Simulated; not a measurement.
# SrYSi4N7: from the listed structure to its properties, part 2 of 2

The task, for SrYSi4N7: relax cell and atoms and compute bands, density of states and charges.

DFT r2SCAN, scalar-relativistic, plane waves, PAW. The steps go on from the part before.

## (4) Electronic structure at the relaxed geometry

File input.yaml:

```yaml
crystal:
  lattice:
    - [6.0171483405, 0.0, 0.0]
    - [-3.0085741703, 5.2110033212, 0.0]
    - [0.0, 0.0, 9.812397897]
  atoms:
    - { symbol: Sr, position: [0.3333333333, 0.6666666667, 0.367066015] }
    - { symbol: Sr, position: [0.6666666667, 0.3333333333, 0.867066015] }
    - { symbol: "Y", position: [0.3333333333, 0.6666666667, 0.7366596435] }
    - { symbol: "Y", position: [0.6666666667, 0.3333333333, 0.2366596435] }
    - { symbol: Si, position: [0.1738231625, 0.3476463249, 0.0461436755] }
    - { symbol: Si, position: [0.8261768375, 0.1738231625, 0.5461436755] }
    - { symbol: Si, position: [0.6523536751, 0.8261768375, 0.0461436755] }
    - { symbol: Si, position: [0.8261768375, 0.6523536751, 0.5461436755] }
    - { symbol: Si, position: [0.1738231625, 0.8261768375, 0.0461436755] }
    - { symbol: Si, position: [0.3476463249, 0.1738231625, 0.5461436755] }
    - { symbol: Si, position: [0.0, 0.0, 0.3133535859] }
    - { symbol: Si, position: [0.0, 0.0, 0.8133535859] }
    - { symbol: "N", position: [0.0235426864, 0.5117713432, 0.0979946529] }
    - { symbol: "N", position: [0.5117713432, 0.0235426864, 0.5979946529] }
    - { symbol: "N", position: [0.4882286568, 0.5117713432, 0.0979946529] }
    - { symbol: "N", position: [0.9764573136, 0.4882286568, 0.5979946529] }
    - { symbol: "N", position: [0.4882286568, 0.9764573136, 0.0979946529] }
    - { symbol: "N", position: [0.5117713432, 0.4882286568, 0.5979946529] }
    - { symbol: "N", position: [0.0, 0.0, 0.1226090176] }
    - { symbol: "N", position: [0.0, 0.0, 0.6226090176] }
    - { symbol: "N", position: [0.8472560879, 0.6945121759, 0.3735655843] }
    - { symbol: "N", position: [0.1527439121, 0.8472560879, 0.8735655843] }
    - { symbol: "N", position: [0.3054878241, 0.1527439121, 0.3735655843] }
    - { symbol: "N", position: [0.1527439121, 0.3054878241, 0.8735655843] }
    - { symbol: "N", position: [0.8472560879, 0.1527439121, 0.3735655843] }
    - { symbol: "N", position: [0.6945121759, 0.8472560879, 0.8735655843] }
basis:
  ecutwfc: 500
kpoints:
  mp_grid: { grid: [6, 6, 4] }
  band_path:
    path:
      - [[0.0, 0.0, 0.0], [0.5, 0.0, 0.0], [0.33333333, 0.33333333, 0.0], [0.0, 0.0, 0.0], [0.0, 0.0, 0.5], [0.5, 0.0, 0.5], [0.33333333, 0.33333333, 0.5], [0.0, 0.0, 0.5]]
      - [[0.5, 0.0, 0.5], [0.5, 0.0, 0.0]]
      - [[0.33333333, 0.33333333, 0.5], [0.33333333, 0.33333333, 0.0]]
    npoints: 10
hamiltonian:
  xc: r2scan
scf:
  occupations: { method: gaussian, width: 0.02 }
  n_extra_bands: 65
output:
  forces: true
  stress: true
  eigenvalues: true
  populations: true
  dos: { projected: true, de: 0.02, nscf_kmesh: { grid: [9, 9, 6] } }
  bader: false
  write_density: true
  write_potential: true
  elf: true
  volumetric_format: npy
```

Command:

```sh
> dft run input.yaml --threads 8 --pin off --max-ram 22528MiB --backend cpu --events-out ev --progress --plain --runs-dir out
```

The log of the run:

```text
Warning: RAYON_NUM_THREADS=8 ignored (pool sized by the plan → 8); use --threads N
scf.n_extra_bands = 65 over 72 filled bands (N_el = 144.0): the run solves 137 bands
Engine: dft, x86_64-unknown-linux-gnu
Pseudopotentials: kind: paw
Pseudopotential: Sr, paw, valence charge 10, recommended cutoff 500 eV (meta_gga), Sr.paw
Pseudopotential: Y, paw, valence charge 11, recommended cutoff 500 eV (meta_gga), Y.paw
Pseudopotential: Si, paw, valence charge 4, recommended cutoff 500 eV (meta_gga), Si.paw
Pseudopotential: N, paw, valence charge 5, recommended cutoff 500 eV (meta_gga), N.paw
Functional definition: r2SCAN
  parameter k0 = 0.174
  parameter k1 = 0.065
  parameter a1 = 4.9479
  exchange = r2scan_x(k0 = k0, k1 = k1, a1 = a1)
  correlation = r2scan_c
Crystal: 26 atoms, lattice volume = 307.671 Å³
Basis set: ecut = 500 eV, 7715 PW (Γ), exchange–correlation on 180×180×288 points (64 copies of the dense FFT grid, shifted against one another)
Bands: 137, of which v1, the nominal top of the filled ones, is band 72 counted from 1 (71 counted from 0)
Symmetry: 12 space group operations
Space group: P63mc (ITA 186), of the structure as read, at distance tolerance 6.8e-5 Å
k-points: 21 of 144 (time reversal used)
Non-local potential: Sr, projectors of the file, l = 0: 3, l = 1: 2, l = 2: 2
Non-local potential: Y, projectors of the file, l = 0: 3, l = 1: 2, l = 2: 2, l = 3: 1
Non-local potential: Si, projectors of the file, l = 0: 2, l = 1: 2, l = 2: 2
Non-local potential: N, projectors of the file, l = 0: 2, l = 1: 2, l = 2: 1
PAW form: soft (Blöchl's): semilocal exchange-correlation on the pseudo side does not see the compensation charge
PAW frozen core: Sr, regenerated for the run's functional (the file was generated under x = pbe(κ = 0.804, μ = 0.2195149727645171), c = pbe(β = 0.06672455060314922))
PAW frozen core: Y, regenerated for the run's functional (the file was generated under x = pbe(κ = 0.804, μ = 0.2195149727645171), c = pbe(β = 0.06672455060314922))
PAW frozen core: Si, regenerated for the run's functional (the file was generated under x = pbe(κ = 0.804, μ = 0.2195149727645171), c = pbe(β = 0.06672455060314922))
PAW frozen core: N, regenerated for the run's functional (the file was generated under x = pbe(κ = 0.804, μ = 0.2195149727645171), c = pbe(β = 0.06672455060314922))
PAW one-centre angular grid: Sr, 302 points (default); XC on 160 Gauss nodes
PAW one-centre angular grid: Y, 590 points (default); XC on 160 Gauss nodes
PAW one-centre angular grid: Si, 302 points (default); XC on 160 Gauss nodes
PAW one-centre angular grid: N, 302 points (default); XC on 160 Gauss nodes
Initial density: superposition of atomic densities (neutral atoms: chi_scale 0, normalization atom), corrected by the library's trained network
Initial wavefunctions: pseudopotential atomic-orbital guess
Functional: x = r2scan, c = r2scan; τ floored in thin density (d = 2e-4 eV/Å³)
SCF iter   1: F=—  HF=-25367.179923 eV  |F-HF|=—  |Δ(HF+E_count)|=         —  Δρ=8.00e-3  dr2=2.17e-1  dr2_τ=2.31e0  ethr=1.77e-3  ⟨swp⟩=6.0  Hψ=14169  notcnv=0  defer=654
preconditioner: auto → Resta (q_TF=auto, 2.404 Å⁻¹)  ε∞=2.8  [insulator: Δε(μ)=3.509 eV  Ē_g=18.287 eV  σ=0.020 eV  W_gap=1.00  n_scr=66 (ndim 8)  ℏωp=24.7 eV  f_vac=0.000  D(μ)=0.00/eV (n_scr^D=0)  ε∞_Penn≈2.8]
SCF iter   2: F=—  HF=-25367.886830 eV  |F-HF|=—  |Δ(HF+E_count)|=   7.07e-1  Δρ=5.31e-3  dr2=5.86e-2  dr2_τ=3.79e-3  ethr=1.51e-4  ⟨swp⟩=2.9  Hψ=4802  notcnv=0  defer=1235
SCF iter   3: F=—  HF=-25367.878016 eV  |F-HF|=—  |Δ(HF+E_count)|=   8.81e-3  Δρ=1.63e-3  dr2=7.64e-3  dr2_τ=1.78e-3  ethr=4.07e-5  ⟨swp⟩=2.0  Hψ=3075  notcnv=0  defer=1235
SCF iter   4: F=—  HF=-25367.876583 eV  |F-HF|=—  |Δ(HF+E_count)|=   1.43e-3  Δρ=3.77e-4  dr2=3.07e-4  dr2_τ=1.32e-4  ethr=5.31e-6  ⟨swp⟩=2.0  Hψ=3058  notcnv=0  defer=1235
SCF iter   5: F=—  HF=-25367.876583 eV  |F-HF|=—  |Δ(HF+E_count)|=   5.07e-8  Δρ=1.16e-4  dr2=2.32e-5  dr2_τ=1.90e-6  ethr=2.13e-7  ⟨swp⟩=2.0  Hψ=2757  notcnv=0  defer=1235
SCF iter   6: F=—  HF=-25367.876545 eV  |F-HF|=—  |Δ(HF+E_count)|=   3.77e-5  Δρ=2.08e-5  dr2=1.36e-6  dr2_τ=1.07e-7  ethr=1.61e-8  ⟨swp⟩=2.0  Hψ=3471  notcnv=0  defer=1235
SCF iter   7: F=—  HF=-25367.876545 eV  |F-HF|=—  |Δ(HF+E_count)|=   2.35e-7  Δρ=8.37e-6  dr2=2.24e-7  dr2_τ=2.19e-8  ethr=9.47e-10  ⟨swp⟩=2.0  Hψ=3112  notcnv=0  defer=1235
SCF iter   8: F=-25367.876545 eV  HF=-25367.876545 eV  |F-HF|=1.03e-8  |Δ(HF+E_count)|=   2.81e-8  Δρ=2.48e-6  dr2=2.02e-8  dr2_τ=1.59e-9  ethr=6.94e-11  ⟨swp⟩=18.0  Hψ=25045  notcnv=0
SCF 1 converged in 8 iterations: F = -25367.876545 eV  dr2 = 2.02e-8
NSCF: frozen V_eff on 93 k-points
NSCF: frozen V_eff on 48 k-points
SCF converged after 8 iterations
Free energy (F): -25367.876545 eV
Harris-Foulkes:  -25367.876545 eV  (|F-HF|=1.03e-8)
Internal energy: -25367.876545 eV  (E = F + TS)
E sigma→0 (E₀):  -25367.876545 eV
Fermi energy:    11.219404 eV
--- Per-component energies (eV) ---
  E_band       = -153.535798
  E_kinetic    = 3352.645356
  E_local      = -5126.380539  (includes V_loc(G=0)·N_el)
  E_nonlocal   = 1315.675143
  E_hartree    = 1543.726724
  E_xc         = -1944.350494
  E_vxc        = -2433.106848  (∫ρ·V_xc dr)
  E_paw        = -17078.319517  (= ΣΔE_a)
  E_vpaw       = -481.903390  (= ΣTr[D̂ρ^β])
  E_aug_tail   = 0.000306  (compensation charges beyond the density's cutoff)
  E_vtau       = 132.074950  (kinetic-family band-sum trace: ∫τ·v_τ [+ j·A + Jᵃ·Aᵃ] dr)
  E_ewald      = -7429.248176
  E_core_change = -1.625348  (= ΣΔE_core)
  E_smearing   = -0.000000  (= −TS)
  E_closure    = -0.000000  (closes the sum)
  Σ components = -25367.876545   (vs F -25367.876545, Δ=0.00e0)
--- Forces (eV/Å), atoms counted from 1 ---
  atom   1  Sr    -0.00000000     0.00000000    -0.00103181
  atom   2  Sr     0.00000000    -0.00000000    -0.00103181
  atom   3  Y     -0.00000000     0.00000000    -0.00210256
  atom   4  Y      0.00000000    -0.00000000    -0.00210256
  atom   5  Si    -0.00000000     0.00126024     0.00236542
  atom   6  Si    -0.00109140     0.00063012     0.00236542
  atom   7  Si    -0.00109140    -0.00063012     0.00236542
  atom   8  Si     0.00000000    -0.00126024     0.00236542
  atom   9  Si     0.00109140    -0.00063012     0.00236542
  atom  10  Si     0.00109140     0.00063012     0.00236542
  atom  11  Si    -0.00000000     0.00000000    -0.00129932
  atom  12  Si     0.00000000    -0.00000000    -0.00129932
  atom  13  N     -0.00019939    -0.00011512    -0.00024424
  atom  14  N      0.00000000    -0.00023023    -0.00024424
  atom  15  N      0.00019939    -0.00011512    -0.00024424
  atom  16  N      0.00019939     0.00011512    -0.00024424
  atom  17  N     -0.00000000     0.00023023    -0.00024424
  atom  18  N     -0.00019939     0.00011512    -0.00024424
  atom  19  N      0.00000000    -0.00000000     0.00018223
  atom  20  N     -0.00000000     0.00000000     0.00018223
  atom  21  N     -0.00000000     0.00089465    -0.00070447
  atom  22  N     -0.00077479     0.00044733    -0.00070447
  atom  23  N     -0.00077479    -0.00044733    -0.00070447
  atom  24  N      0.00000000    -0.00089465    -0.00070447
  atom  25  N      0.00077479    -0.00044733    -0.00070447
  atom  26  N      0.00077479     0.00044733    -0.00070447
  max |Σ_I F_I| component: 2.69e-6 eV/Å
--- Stress (GPa, compression-positive) ---
       -0.001242       0.000000      -0.000000
        0.000000      -0.001242      -0.000000
       -0.000000      -0.000000       0.008831
  P = ⅓ Tr σ = 0.0021 GPa (0.021 kbar)
--- Band table (eV; the first three rows and the last of 21) ---
  k-point 0: bands = ["-32.1028", "-32.1026", "-25.7277", "-25.7276", "-11.7992", "-11.7530", "-11.7530", "-11.7461", "-11.7426", "-11.7426", "-8.7534", "-8.2606", "-7.2297", "-7.2297", "-7.1886", "-7.1886", "-7.1858", "-7.1726", "-7.0784", "-6.4370", "-6.0038", "-6.0038", "-5.9409", "-5.8849", "-5.6925", "-5.6925", "-5.0758", "-5.0758", "-4.8628", "-4.8628", "0.7970", "0.7970", "0.9331", "1.2830", "1.2830", "1.6950", "3.4844", "3.9694", "3.9741", "3.9741", "4.4538", "4.5764", "4.7379", "4.7379", "5.2554", "5.3286", "5.5438", "5.7753", "5.7753", "6.0644", "6.0644", "6.1785", "6.3429", "6.3429", "6.4911", "6.4911", "6.9426", "6.9426", "7.0540", "7.2911", "7.2911", "7.9998", "8.0111", "8.0111", "8.4950", "8.4950", "8.7346", "8.7346", "8.9589", "8.9589", "9.1567", "9.3620", "12.9369", "13.1429", "13.1429", "13.5321", "13.5321", "13.5469", "14.3406", "14.6681", "14.6681", "14.6711", "15.1063", "15.1063", "15.4378", "15.6780", "15.9387", "15.9387", "16.1525", "16.2563", "16.2563", "16.5365", "16.5809", "16.5809", "17.2300", "17.3892", "17.3892", "17.4768", "17.8418", "17.8418", "18.2033", "18.2033", "18.3813", "18.6621", "18.6621", "18.8796", "19.1984", "19.1984", "19.2293", "19.9880", "20.3503", "20.3503", "20.4117", "20.4117", "20.5560", "20.5777", "20.5777", "20.8714", "21.0076", "21.2469", "21.2469", "21.4270", "21.7577", "21.7577", "21.9446", "21.9446", "22.4438", "22.6524", "22.6524", "22.9040", "23.3762", "23.3762", "23.7277", "23.9825", "23.9825", "24.1743", "24.1743"]
[... 3 lines left out ...]
--- Löwdin populations: 26 sites ---
  site symbol       q [e]
     0     Sr      8.1996
     1     Sr      8.1996
     2      Y     10.0166
     3      Y     10.0166
     4     Si      2.6469
     5     Si      2.6469
     6     Si      2.6469
     7     Si      2.6469
     8     Si      2.6469
     9     Si      2.6469
    10     Si      2.6341
    11     Si      2.6341
    12      N      6.0565
    13      N      6.0565
    14      N      6.0565
    15      N      6.0565
    16      N      6.0565
    17      N      6.0565
    18      N      5.8917
    19      N      5.8917
    20      N      6.0751
    21      N      6.0751
    22      N      6.0751
    23      N      6.0751
    24      N      6.0751
    25      N      6.0751
  spilling = 0.012813 (of n_electrons = 144.000000)
```

It took 56 s on 8 threads of AMD EPYC 9R45 (Zen 5), shared host; peak memory 5.1 GiB.

By site:

```csv
atom,Löwdin electrons
Sr1,8.20
Sr2,8.20
Y3,10.02
Y4,10.02
Si5,2.65
Si6,2.65
Si7,2.65
Si8,2.65
Si9,2.65
Si10,2.65
Si11,2.63
Si12,2.63
N13,6.06
N14,6.06
N15,6.06
N16,6.06
N17,6.06
N18,6.06
N19,5.89
N20,5.89
N21,6.08
N22,6.08
N23,6.08
N24,6.08
N25,6.08
N26,6.08
```

The Löwdin counts miss 1.84 of the 144 electrons, which the atomic orbitals do not span, so they are no charges.

bands.tsv at the labelled points (eV, zero at the valence-band top; the bands nearest the gap):

| point | band 69 | band 70 | band 71 | band 72 | band 73 | band 74 | band 75 | band 76 |
| --- | --- | --- | --- | --- | --- | --- | --- | --- |
| Γ | -0.54 | -0.54 | -0.35 | -0.14 | 3.44 | 3.64 | 3.64 | 4.03 |
| M | -1.07 | -1.05 | -0.73 | 0.00 | 4.49 | 4.86 | 5.07 | 5.08 |
| K | -1.03 | -1.03 | -0.98 | -0.08 | 5.04 | 5.04 | 5.33 | 5.48 |
| Γ | -0.54 | -0.54 | -0.35 | -0.14 | 3.44 | 3.64 | 3.64 | 4.03 |
| A | -0.78 | -0.78 | -0.24 | -0.24 | 3.88 | 3.88 | 4.14 | 4.14 |
| L | -1.00 | -1.00 | -0.39 | -0.39 | 4.63 | 4.63 | 5.04 | 5.04 |
| H | -1.05 | -1.05 | -0.48 | -0.48 | 4.90 | 4.90 | 5.19 | 5.19 |
| A | -0.78 | -0.78 | -0.24 | -0.24 | 3.88 | 3.88 | 4.14 | 4.14 |
| L | -1.00 | -1.00 | -0.39 | -0.39 | 4.63 | 4.63 | 5.04 | 5.04 |
| M | -1.07 | -1.05 | -0.73 | 0.00 | 4.49 | 4.86 | 5.07 | 5.08 |
| H | -1.05 | -1.05 | -0.48 | -0.48 | 4.90 | 4.90 | 5.19 | 5.19 |
| K | -1.03 | -1.03 | -0.98 | -0.08 | 5.04 | 5.04 | 5.33 | 5.48 |

Highest filled and lowest empty level along the path:

```
distance (1/Å)  highest filled (eV)  lowest empty (eV)
          0.00                -0.14               3.44
          0.24                -0.10               3.84
          0.48                -0.01               4.37
          0.67                -0.01               4.54
          0.81                -0.06               4.81
          0.95                -0.08               5.04
          1.23                -0.05               4.38
          1.51                -0.20               3.60
          1.71                -0.14               3.46
          1.84                -0.18               3.65
          1.97                -0.24               3.88
          2.21                -0.33               4.16
          2.45                -0.39               4.54
          2.64                -0.40               4.67
          2.78                -0.46               4.85
          2.92                -0.48               4.90
          3.20                -0.41               4.61
          3.48                -0.28               4.00
          3.65                -0.33               4.59
          3.77                -0.12               4.51
          3.90                -0.01               4.49
          4.00                -0.36               4.91
          4.13                -0.16               4.99
          4.25                -0.08               5.04
```

Counts of states by energy window (eV from the valence-band top), total and by projection:

```csv
from,to,total,Y 4d,Si 3p,N 2s,N 2p
-8,-7,4.80,0.07,0.58,0.35,2.80
-7,-6,5.96,0.15,1.25,0.39,3.62
-6,-5,8.21,0.21,1.78,0.38,5.34
-5,-4,12.18,0.28,2.33,0.44,8.57
-4,-3,12.30,0.52,1.35,0.38,9.43
-3,-2,13.86,0.71,0.61,0.40,11.29
-2,-1,14.70,0.51,0.30,0.17,12.93
-1,0,6.54,0.19,0.11,0.04,5.94
0,1,0.03,0.00,0.00,0.00,0.03
1,2,0.00,0.00,0.00,0.00,0.00
2,3,0.00,0.00,0.00,0.00,0.00
3,4,0.53,0.07,0.17,0.09,0.04
4,5,7.47,2.13,2.13,0.69,0.63
5,6,13.91,4.98,2.66,0.96,1.34
6,7,12.53,1.92,2.53,0.89,1.22
7,8,15.39,1.38,2.77,0.91,1.61
8,9,13.96,0.96,2.90,0.67,1.61
```

A further 65 or so states lie below the table's range.

Density in a lattice plane of the grid's cell (edges 6.02 and 9.81 Å, at 0.333 of the third edge), which holds Sr and Y and Si.

Values in e/Å³, 12 rows by 8 columns:
```
0.28 2.30 1.32 0.14 0.35 2.45 1.82 0.12
0.27 2.32 1.33 0.14 0.47 2.57 2.26 0.15
0.07 0.16 0.13 0.06 0.08 0.26 0.18 0.06
0.20 0.05 0.07 0.28 0.28 0.08 0.12 0.35
0.54 0.09 0.15 0.88 0.83 0.17 0.27 1.12
0.24 0.06 0.10 0.32 0.28 0.10 0.14 0.35
0.28 0.08 0.13 0.35 0.20 0.06 0.08 0.29
0.27 0.09 0.13 0.34 0.26 0.59 0.41 0.31
0.07 0.05 0.05 0.09 0.54 3.58 3.03 0.17
0.20 0.14 0.15 0.22 0.29 1.72 1.11 0.22
0.54 0.21 0.35 0.52 0.26 0.09 0.11 0.36
0.24 0.36 0.34 0.18 0.10 0.12 0.10 0.12
```
Columns run along the first of these edges and rows up along the second, over one cell in 8 and 12 even steps from the bottom left corner. Atoms in the plane (fractional): Sr at (0.67, 0.87), Y at (0.67, 0.24), Si at (0.17, 0.05).

ELF in the same plane.

Ten even steps from '0' (0.02) to '9' (0.86):
```
38997201799500
79579506957931
89579607925941
68998303999810
02331000244100
10000253000144
51002787200488
83004998401599
73004898401699
31002343200244
31002432000124
73015775100268
84016884022169
62014641899515
00000004968910
11001103999811
54224651477236
85127886100278
73215775100367
33332331000013
```
Columns run along the first of these edges and rows up along the second, over one cell in 14 and 20 even steps from the bottom left corner. Atoms in the plane (fractional): Sr at (0.67, 0.87), Y at (0.67, 0.24), Si at (0.17, 0.05).

Both are smooth fields of the valence electrons: close to the nuclei they are not physical.

Maxima of ELF outside the ion cores: 0.92 on the Si–N line, 0.9 Å from Si; 0.90 on the N–Si line, 0.7 Å from N; 0.87 beside N, off the lines to its neighbours, 0.6 Å from N.

## (5) Outcome

The summary covers parts 1 to 2. Changes of volume or cell count from the first structure of part 1.

| quantity | value |
| --- | --- |
| relaxed cell | a = 6.017 Å, b = 6.017 Å, c = 9.812 Å, α = 90.00°, β = 90.00°, γ = 120.00° |
| space group (0.01 Å) | P6_3mc (No. 186) |
| volume | 11.83 Å³/atom |
| gap | 3.44 eV, indirect on the path |

What this shows: Relaxation raised the volume by 2.3 %. A measured lattice constant a of SrYSi4N7 is 6.016 Å (powder; quoted in “Lu-atom-ordered oxonitridoaluminosilicate Ba0.9Ce0.1LuAl0.2Si3.8N6.9O0.1”, 2020, pmc:7643228); the calculated 6.017 Å misses it by 0.0 %. A measured lattice constant c of SrYSi4N7 is 9.7894 Å (powder; quoted in “Lu-atom-ordered oxonitridoaluminosilicate Ba0.9Ce0.1LuAl0.2Si3.8N6.9O0.1”, 2020, pmc:7643228); the calculated 9.812 Å misses it by +0.2 %. That is the cell relaxed with r2SCAN, without thermal expansion or zero-point motion. It has a gap of 3.44 eV, with the valence top at M and the conduction bottom at Γ on the path. Of the projected weight, the top eV of the valence band is N 2p (94 %), and the lowest eV of the conduction band Si 3p (38 %) and Y 4d (26 %).

These are semilocal Kohn-Sham gaps, which aren't the measured quantity. Such gaps usually fall short of the measured ones.
